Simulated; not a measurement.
# Molecular dynamics of H₁₅S₈

Input file:

```yaml
accuracy: low
crystal:
  lattice:
    - [-4.505948, 4.505948, 6.123301]
    - [4.505948, -4.505948, 6.123301]
    - [4.505948, 4.505948, -6.123301]
  atoms:
    - { symbol: H, position: [0.39897587, 0.9009625, 0.18007733] }
    - { symbol: H, position: [0.48462233, 0.73130213, 0.0503317] }
    - { symbol: H, position: [-0.02544743, 0.83584603, 0.57088554] }
    - { symbol: H, position: [1.14910046, 0.5396376, 0.19846883] }
    - { symbol: H, position: [0.49968908, 0.33573247, 0.59698192] }
    - { symbol: H, position: [0.61734794, 0.43181567, 0.89337033] }
    - { symbol: H, position: [0.30960491, 0.5737013, 0.4720213] }
    - { symbol: H, position: [0.20157482, 0.01513036, 0.42633705] }
    - { symbol: H, position: [-0.02264237, 0.37424532, 0.58929534] }
    - { symbol: H, position: [0.11087945, 0.49492299, 0.88712314] }
    - { symbol: H, position: [0.24355662, 0.80155434, 0.42647264] }
    - { symbol: H, position: [0.81553513, 0.96514262, 0.84076998] }
    - { symbol: H, position: [0.65527178, 0.39183193, 0.18293221] }
    - { symbol: H, position: [0.50030828, 0.17847625, 0.10155194] }
    - { symbol: H, position: [0.58609413, 0.80784041, 0.53690646] }
    - { symbol: S, position: [0.17065836, 0.83608356, 0.27704676] }
    - { symbol: S, position: [0.57140284, 0.35936655, 0.26214966] }
    - { symbol: S, position: [0.12262576, 0.36247818, 0.73585021] }
    - { symbol: S, position: [0.60938205, 0.87925008, 0.72719981] }
    - { symbol: S, position: [0.15867868, 0.43480553, 0.27459405] }
    - { symbol: S, position: [0.57324999, 0.88840528, 0.2318635] }
    - { symbol: S, position: [0.67357436, 0.37904942, 0.75970876] }
    - { symbol: S, position: [0.13141148, 0.85397908, 0.73746121] }
basis:
  ecutwfc: 420.0
kpoints:
  mp_grid: { grid: [2, 2, 2] }
hamiltonian:
  xc: pbe
  dispersion: d3bj
scf:
  occupations: { method: fermi_dirac, width: 0.05 }
  lower_state_search: "off"
md:
  timestep: 0.75
  n_steps: 120
  ensemble: nvt_langevin
  temperature: 1950.0
  initial_velocities: maxwell_boltzmann
  seed: 213874
  friction: 0.01
```

Launched with:

```bash
$ dft run input.yaml --threads 1 --pin off --max-ram 3072MiB --backend cpu --events-out ev --progress --plain --runs-dir out
```

It goes on from the last frame of an earlier run, with new velocities.

Output, in part (step lines):

```
md step     0: t =     0.00 fs  T =  1865.2 K  F+E_penalty+E_count = -7456.04711544 eV  E_kin = 5.545254 eV  (16 SCF iters)
[... lines left out ...]
```

The steps, from the saved trajectory:

```json
{"time (fs)": "0.0", "T (K)": "1865", "potential energy less start (eV)": "0.000"}
{"time (fs)": "3.0", "T (K)": "1388", "potential energy less start (eV)": "1.353"}
{"time (fs)": "6.0", "T (K)": "1527", "potential energy less start (eV)": "1.106"}
{"time (fs)": "9.0", "T (K)": "1336", "potential energy less start (eV)": "1.479"}
{"time (fs)": "12.0", "T (K)": "1632", "potential energy less start (eV)": "0.680"}
{"time (fs)": "15.0", "T (K)": "1496", "potential energy less start (eV)": "1.011"}
{"time (fs)": "18.0", "T (K)": "1440", "potential energy less start (eV)": "1.493"}
{"time (fs)": "21.0", "T (K)": "1346", "potential energy less start (eV)": "1.557"}
{"time (fs)": "24.0", "T (K)": "1404", "potential energy less start (eV)": "1.480"}
{"time (fs)": "27.0", "T (K)": "1794", "potential energy less start (eV)": "0.645"}
{"time (fs)": "30.0", "T (K)": "1495", "potential energy less start (eV)": "1.571"}
{"time (fs)": "33.0", "T (K)": "1677", "potential energy less start (eV)": "1.250"}
{"time (fs)": "36.0", "T (K)": "1431", "potential energy less start (eV)": "1.753"}
{"time (fs)": "39.0", "T (K)": "1581", "potential energy less start (eV)": "1.383"}
{"time (fs)": "42.0", "T (K)": "1579", "potential energy less start (eV)": "1.176"}
{"time (fs)": "45.0", "T (K)": "1627", "potential energy less start (eV)": "1.044"}
{"time (fs)": "48.0", "T (K)": "1827", "potential energy less start (eV)": "0.688"}
{"time (fs)": "51.0", "T (K)": "1780", "potential energy less start (eV)": "1.452"}
{"time (fs)": "54.0", "T (K)": "1858", "potential energy less start (eV)": "0.799"}
{"time (fs)": "57.0", "T (K)": "1794", "potential energy less start (eV)": "1.256"}
{"time (fs)": "60.0", "T (K)": "2126", "potential energy less start (eV)": "0.256"}
{"time (fs)": "63.0", "T (K)": "1640", "potential energy less start (eV)": "1.659"}
{"time (fs)": "66.0", "T (K)": "1878", "potential energy less start (eV)": "1.626"}
{"time (fs)": "69.0", "T (K)": "2008", "potential energy less start (eV)": "1.444"}
{"time (fs)": "72.0", "T (K)": "1985", "potential energy less start (eV)": "1.086"}
{"time (fs)": "75.0", "T (K)": "2013", "potential energy less start (eV)": "0.876"}
{"time (fs)": "78.0", "T (K)": "1645", "potential energy less start (eV)": "2.186"}
{"time (fs)": "81.0", "T (K)": "1679", "potential energy less start (eV)": "1.663"}
{"time (fs)": "84.0", "T (K)": "1782", "potential energy less start (eV)": "1.515"}
{"time (fs)": "87.0", "T (K)": "2283", "potential energy less start (eV)": "0.371"}
{"time (fs)": "90.0", "T (K)": "1893", "potential energy less start (eV)": "1.298"}
```

All steps were run. A run of 0.09 ps of so small a system gives no equilibrium averages. Limits of this set-up: coarse k mesh, odd electron count without spin, low accuracy level.

Mean squared displacements from the first frame to the last, about the centre of mass: H 3.83 Å², S 0.82 Å².

Last frame:

```xyz
23
Lattice="-4.5059 4.5059 6.1233 4.5059 -4.5059 6.1233 4.5059 4.5059 -6.1233" Properties=species:S:1:pos:R:3
H 1.379 -1.979 8.415
H 1.046 -0.099 8.617
H 5.244 -0.243 1.638
H -3.008 4.632 7.901
H 2.582 4.873 2.799
H 2.307 3.447 1.930
H 1.900 0.151 -0.095
H -0.822 2.704 -0.958
H 3.990 2.764 -1.874
H 4.935 2.594 -0.167
H 4.465 -0.889 3.410
H 5.282 3.125 4.709
H 0.927 2.763 4.462
H 0.680 0.876 3.534
H 5.494 2.162 6.014
S 4.761 -0.918 4.730
S 0.119 1.617 4.417
S 4.773 1.759 -1.388
S 4.327 2.864 5.498
S 2.574 -0.329 0.922
S 1.574 -0.818 7.671
S 2.292 4.663 1.428
S 5.969 -0.032 0.668
```

Time of the run: 19 min on 1 thread of Arm Neoverse V2, on a shared host, peak memory 0.77 GiB.
